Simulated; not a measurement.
TiO2, 9 atoms in the cell. The structure is trigonal, space group P3_121 (No. 152). Conventional cell: a = 5.582 Å, b = 5.582 Å, c = 6.082 Å, α = 90.00°, β = 90.00°, γ = 120.00°. Ti (site symmetry 2) is surrounded by 4 O at 1.81 to 1.82 Å. O (site symmetry 1) has 2 Ti at 1.81 to 1.82 Å as nearest neighbours. 

```yaml
Program: an electronic-structure code
Task: band structure
Functional: LDA
Potentials_or_basis: built-in PAW
Cutoff: "420 eV (not typed: the program's choice for these potentials)"
k_mesh: 6 × 6 × 5
Occupations: fermi-dirac, width 0.05 eV
Spin: no spin polarisation
Path: "[[\"G\", \"M\", \"K\", \"G\", \"A\", \"L\", \"H\", \"A\"], [\"L\", \"M\"], [\"K\", \"H\"]]"
Points_for_each_segment_of_the_path: 10
```

Potentials or basis: built-in PAW.

Command:

```sh
$ dft run input.yaml --threads 4 --pin off --max-ram 11264MiB --backend cpu --events-out ev --progress --plain --runs-dir out
```

Hardware: 4 threads of Arm Neoverse V1 (shared host).

How long does it take, and how much memory?

Wall time 18 s on 4 threads of Arm Neoverse V1 (shared host), peak memory 0.77 GiB. Counts: scf iterations 8, plane waves 3201, k points 27, bands 58.
